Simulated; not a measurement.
# CH₅FGe: a spread of methods and bases

Aim: run CH₅FGe under a spread of inputs, and see what each costs and gives.

The runs use an electronic-structure code, Gaussian basis; the settings change from run to run.

### 1 The relaxed structure

An earlier PBE0-D4 in a triple-zeta def2 set relaxation fixed the geometry.

SMILES `F[CH2][GeH3]`, 8 atoms, charge 0, spin multiplicity 1.

Atoms are counted from 1 here; the program's logs count them from 0.

Bond lengths: F1–C2 1.386 Å, C2–Ge3 1.975 Å, C2–H4 1.094 Å, C2–H5 1.094 Å, Ge3–H6 1.535 Å, Ge3–H7 1.539 Å, Ge3–H8 1.535 Å. Angles: F1–C2–Ge3 110.3°, F1–C2–H4 108.3°, F1–C2–H5 108.3°, Ge3–C2–H4 110.7°, Ge3–C2–H5 110.7°, H4–C2–H5 108.5°, C2–Ge3–H6 109.6°, C2–Ge3–H7 108.3°, C2–Ge3–H8 109.6°, H6–Ge3–H7 109.7°, H6–Ge3–H8 109.9°, H7–Ge3–H8 109.7°.

### 2 PBEsol/x2c-TZVPPall

This run has coordinates scaled by 1.05, finite nuclei, D3(BJ) dispersion.

Contents of in.yaml:

```yaml
crystal:
  periodic: [false, false, false]
  atoms:
    - {symbol: F, position_ang: [-1.234031, 1.442558, -0.783942]}
    - {symbol: C, position_ang: [-0.587475, 0.142338, -0.882932]}
    - {symbol: Ge, position_ang: [0.589977, -0.204353, 0.788543]}
    - {symbol: H, position_ang: [0.049950, 0.127982, -1.837891]}
    - {symbol: H, position_ang: [-1.403249, -0.660164, -0.977615]}
    - {symbol: H, position_ang: [-0.328931, -0.182008, 2.112616]}
    - {symbol: H, position_ang: [1.280109, -1.656392, 0.629613]}
    - {symbol: H, position_ang: [1.730251, 0.930086, 0.893019]}
basis:
  gaussian: {orbitals: x2c-TZVPPall, nuclear_model: gaussian}
hamiltonian: {xc: {name: PBEsol}, dispersion: d3bj}
```

Launch:

```sh
dft run in.yaml --threads 2 --pin off --events-out ev --progress --plain --max-ram 4352MiB
```

What it wrote:

```text
Functional definition: PBEsol
  name "PBEsol"
  cite "Perdew et al., Phys. Rev. Lett. 100, 136406 (2008) doi:10.1103/PhysRevLett.100.136406"
  cite "Perdew, Burke & Ernzerhof, Phys. Rev. Lett. 77, 3865 (1996) doi:10.1103/PhysRevLett.77.3865"
  parent pbesol
  exchange = pbesol_x
  correlation = pbesol_c
1011 factors; their error is unknown
mean field evaluation 1: about -60878.1387 eV, gradient 4.7e1 eV
mean field evaluation 2: about -60871.3014 eV, gradient 7.1e1 eV
mean field evaluation 4: about -60882.2437 eV, gradient 2.3e0 eV
mean field evaluation 8: about -60882.2555 eV, gradient 1.3e-1 eV
mean field evaluation 16: about -60882.2406 eV, gradient 2.7e-4 eV
mean field -60882.24058106 eV, -2237.3810738892 hartree, gradient 4.7e-5 eV, S^2 0.000000; 0 other end points of the search recorded, 0 dependent functions left out
reference -60882.24061903 eV, -2237.3810752845 hartree; 26, 26 occupied and 154, 154 virtual orbitals, 1011 factors
Total energy: -60882.28346320 eV, -2237.3826497785 hartree
Relativity: scalar
```

Wall time 1.9 s (2 threads of Arm Neoverse V1, shared host).

### 3 PBE/def2-mTZVP

Set apart from the defaults: coordinates scaled by 1.25, D4 dispersion.

Contents of in.yaml:

```yaml
crystal:
  periodic: [false, false, false]
  atoms:
    - {symbol: F, position_ang: [-1.469084, 1.717331, -0.933265]}
    - {symbol: C, position_ang: [-0.699375, 0.169450, -1.051109]}
    - {symbol: Ge, position_ang: [0.702353, -0.243278, 0.938742]}
    - {symbol: H, position_ang: [0.059464, 0.152359, -2.187966]}
    - {symbol: H, position_ang: [-1.670534, -0.785910, -1.163828]}
    - {symbol: H, position_ang: [-0.391585, -0.216677, 2.515020]}
    - {symbol: H, position_ang: [1.523939, -1.971895, 0.749539]}
    - {symbol: H, position_ang: [2.059822, 1.107246, 1.063117]}
basis:
  gaussian: {orbitals: def2-mTZVP}
hamiltonian: {xc: {name: PBE}, dispersion: d4}
output: {forces: true}
```

The command is unchanged.

What it wrote:

```text
Functional definition: PBE
  name "PBE"
  cite "Perdew, Burke & Ernzerhof, Phys. Rev. Lett. 77, 3865 (1996) doi:10.1103/PhysRevLett.77.3865"
  parent pbe
  parameter kappa = 0.804
  parameter beta = 0.06672455060314922
  exchange = pbe_x(kappa = kappa, mu = beta*pi^2/3)
  correlation = pbe_c(beta = beta)
890 factors; their error is unknown
mean field evaluation 1: about -60332.4448 eV, gradient 4.4e1 eV
mean field evaluation 2: about -60279.6019 eV, gradient 1.5e2 eV
mean field evaluation 4: about -60335.3827 eV, gradient 1.9e1 eV
mean field evaluation 8: about -60336.1284 eV, gradient 1.1e-1 eV
mean field evaluation 16: about -60336.1035 eV, gradient 1.2e-3 eV
mean field -60336.10353677 eV, -2217.3109076965 hartree, gradient 7.3e-5 eV, S^2 0.000000; 0 other end points of the search recorded, 0 dependent functions left out
the calculation of the forces begins
reference -60336.10357848 eV, -2217.3109092293 hartree; 26, 26 occupied and 63, 63 virtual orbitals, 890 factors
Total energy: -60336.23988151 eV, -2217.3159182732 hartree
Atom 0 at    -1.469084     1.717331    -0.933265 Å, force     1.996444    -4.048163    -0.336193 eV/Å
Atom 1 at    -0.699375     0.169450    -1.051109 Å, force    -0.773795    -0.100270    -1.399166 eV/Å
Atom 2 at     0.702353    -0.243278     0.938742 Å, force    -0.076127     0.219378     0.073037 eV/Å
Atom 3 at     0.059464     0.152359    -2.187966 Å, force    -2.373664     0.379292     3.421243 eV/Å
Atom 4 at    -1.670534    -0.785910    -1.163828 Å, force     2.725753     3.145022     0.402447 eV/Å
Atom 5 at    -0.391585    -0.216677     2.515020 Å, force     1.467527    -0.044445    -2.157064 eV/Å
Atom 6 at     1.523939    -1.971895     0.749539 Å, force    -1.120236     2.282936     0.190410 eV/Å
Atom 7 at     2.059822     1.107246     1.063117 Å, force    -1.845902    -1.833749    -0.194714 eV/Å
Dipole moment:     0.290789    -0.521110     0.013800 e Å
```

Wall time 1.2 s (2 threads of Arm Neoverse V1, shared host).

Largest force 4.526 eV/Å, dipole 2.87 D.

### 4 PBEsol/def2-TZVPP

This run has D3(BJ) dispersion.

Contents of in.yaml:

```yaml
crystal:
  periodic: [false, false, false]
  atoms:
    - {symbol: F, position_ang: [-1.175267, 1.373864, -0.746612]}
    - {symbol: C, position_ang: [-0.559500, 0.135560, -0.840887]}
    - {symbol: Ge, position_ang: [0.561883, -0.194622, 0.750993]}
    - {symbol: H, position_ang: [0.047571, 0.121887, -1.750373]}
    - {symbol: H, position_ang: [-1.336427, -0.628728, -0.931062]}
    - {symbol: H, position_ang: [-0.313268, -0.173341, 2.012016]}
    - {symbol: H, position_ang: [1.219151, -1.577516, 0.599631]}
    - {symbol: H, position_ang: [1.647858, 0.885797, 0.850494]}
basis:
  gaussian: {orbitals: def2-TZVPP}
hamiltonian: {xc: {name: PBEsol}, dispersion: d3bj}
output: {forces: true}
```

Same command.

What it wrote:

```text
Functional definition: PBEsol
  name "PBEsol"
  cite "Perdew et al., Phys. Rev. Lett. 100, 136406 (2008) doi:10.1103/PhysRevLett.100.136406"
  cite "Perdew, Burke & Ernzerhof, Phys. Rev. Lett. 77, 3865 (1996) doi:10.1103/PhysRevLett.77.3865"
  parent pbesol
  exchange = pbesol_x
  correlation = pbesol_c
989 factors; their error is unknown
mean field evaluation 1: about -60283.3416 eV, gradient 5.0e1 eV
mean field evaluation 2: about -60277.4158 eV, gradient 7.1e1 eV
mean field evaluation 4: about -60287.9589 eV, gradient 1.8e0 eV
mean field evaluation 8: about -60287.9665 eV, gradient 9.5e-2 eV
mean field evaluation 16: about -60287.9459 eV, gradient 6.6e-5 eV
mean field -60287.94590110 eV, -2215.5411472279 hartree, gradient 6.6e-5 eV, S^2 0.000000; 0 other end points of the search recorded, 0 dependent functions left out
the calculation of the forces begins
reference -60287.94593832 eV, -2215.5411485958 hartree; 26, 26 occupied and 154, 154 virtual orbitals, 989 factors
Total energy: -60287.98909276 eV, -2215.5427344924 hartree
Atom 0 at    -1.175267     1.373864    -0.746612 Å, force    -0.112980     0.240247     0.028983 eV/Å
Atom 1 at    -0.559500     0.135560    -0.840887 Å, force     0.096647     0.084800     0.240916 eV/Å
Atom 2 at     0.561883    -0.194622     0.750993 Å, force    -0.039767    -0.011495    -0.077823 eV/Å
Atom 3 at     0.047571     0.121887    -1.750373 Å, force     0.218484    -0.030065    -0.267160 eV/Å
Atom 4 at    -1.336427    -0.628728    -0.931062 Å, force    -0.219906    -0.267638    -0.007644 eV/Å
Atom 5 at    -0.313268    -0.173341     2.012016 Å, force    -0.056896     0.002538     0.079262 eV/Å
Atom 6 at     1.219151    -1.577516     0.599631 Å, force     0.046658    -0.088408    -0.002009 eV/Å
Atom 7 at     1.647858     0.885797     0.850494 Å, force     0.067760     0.070021     0.005475 eV/Å
Dipole moment:     0.101559    -0.265086    -0.071291 e Å
```

It took 2.3 s on 2 threads of Arm Neoverse V1, shared host.

Largest force 0.346 eV/Å, dipole 1.41 D.

### 5 BHLYP/cc-pVDZ

Set apart from the defaults: atoms shaken by 0.03 Å, the search for lower states set to off.

Contents of in.yaml:

```yaml
crystal:
  periodic: [false, false, false]
  atoms:
    - {symbol: F, position_ang: [-1.127267, 1.402329, -0.770695]}
    - {symbol: C, position_ang: [-0.547650, 0.141832, -0.788044]}
    - {symbol: Ge, position_ang: [0.556822, -0.197856, 0.738108]}
    - {symbol: H, position_ang: [0.110143, 0.105082, -1.742346]}
    - {symbol: H, position_ang: [-1.320494, -0.639459, -0.950753]}
    - {symbol: H, position_ang: [-0.293831, -0.171200, 2.050696]}
    - {symbol: H, position_ang: [1.235365, -1.567115, 0.667351]}
    - {symbol: H, position_ang: [1.602641, 0.862404, 0.810093]}
basis:
  gaussian: {orbitals: cc-pVDZ}
hamiltonian: {xc: {name: BHLYP}}
scf: {lower_state_search: off}
output: {forces: true}
```

Same command.

What it wrote:

```text
Functional definition: BHLYP
  name "BHLYP"
  cite "Becke, J. Chem. Phys. 98, 1372 (1993) doi:10.1063/1.464304"
  cite "Becke, Phys. Rev. A 38, 3098 (1988) doi:10.1103/PhysRevA.38.3098"
  cite "Lee, Yang & Parr, Phys. Rev. B 37, 785 (1988) doi:10.1103/PhysRevB.37.785"
  parameter a = 0.5
  exchange = (1 - a)*b88_x + a*exact_x
  correlation = lyp_c
these checks for a lower state are left out or cut short: stability, starts, cluster_reference, orbital_swaps, neighbouring_geometries, increment
800 factors; integrals over basis functions are off by at most 9.4e-4 eV
mean field evaluation 1: about -60348.5639 eV, gradient 2.2e1 eV
mean field evaluation 2: about -60348.9624 eV, gradient 1.8e1 eV
mean field evaluation 4: about -60349.4954 eV, gradient 8.2e-1 eV
mean field evaluation 8: about -60349.6860 eV, gradient 3.5e-2 eV
mean field evaluation 16: about -60349.6860 eV, gradient 1.1e-5 eV
mean field -60349.68600747 eV, -2217.8100542880 hartree, gradient 1.9e-6 eV, S^2 0.000000; 0 other end points of the search recorded, 0 dependent functions left out
the calculation of the forces begins
reference -60349.68615982 eV, -2217.8100598869 hartree; 26, 26 occupied and 54, 54 virtual orbitals, 800 factors
Total energy: -60349.68615982 eV, -2217.8100598869 hartree
Atom 0 at    -1.127267     1.402329    -0.770695 Å, force     0.035194    -0.392987     0.332338 eV/Å
Atom 1 at    -0.547650     0.141832    -0.788044 Å, force     0.246773    -0.251470    -2.978995 eV/Å
Atom 2 at     0.556822    -0.197856     0.738108 Å, force    -0.310215    -0.394090     1.476149 eV/Å
Atom 3 at     0.110143     0.105082    -1.742346 Å, force    -0.924821    -0.011794     1.489304 eV/Å
Atom 4 at    -1.320494    -0.639459    -0.950753 Å, force     0.188520     0.540943     0.245472 eV/Å
Atom 5 at    -0.293831    -0.171200     2.050696 Å, force     0.236580     0.028990    -0.429657 eV/Å
Atom 6 at     1.235365    -1.567115     0.667351 Å, force    -0.039634    -0.087237    -0.193051 eV/Å
Atom 7 at     1.602641     0.862404     0.810093 Å, force     0.567602     0.567644     0.058439 eV/Å
Dipole moment:     0.126250    -0.318107    -0.080972 e Å
Checks for a lower state left out: stability, starts, cluster_reference, orbital_swaps, neighbouring_geometries, increment
```

It took 1.4 s on 2 threads of Arm Neoverse V1, shared host.

Largest force 3.000 eV/Å, dipole 1.69 D.

(Continued in part 2 of 2.)
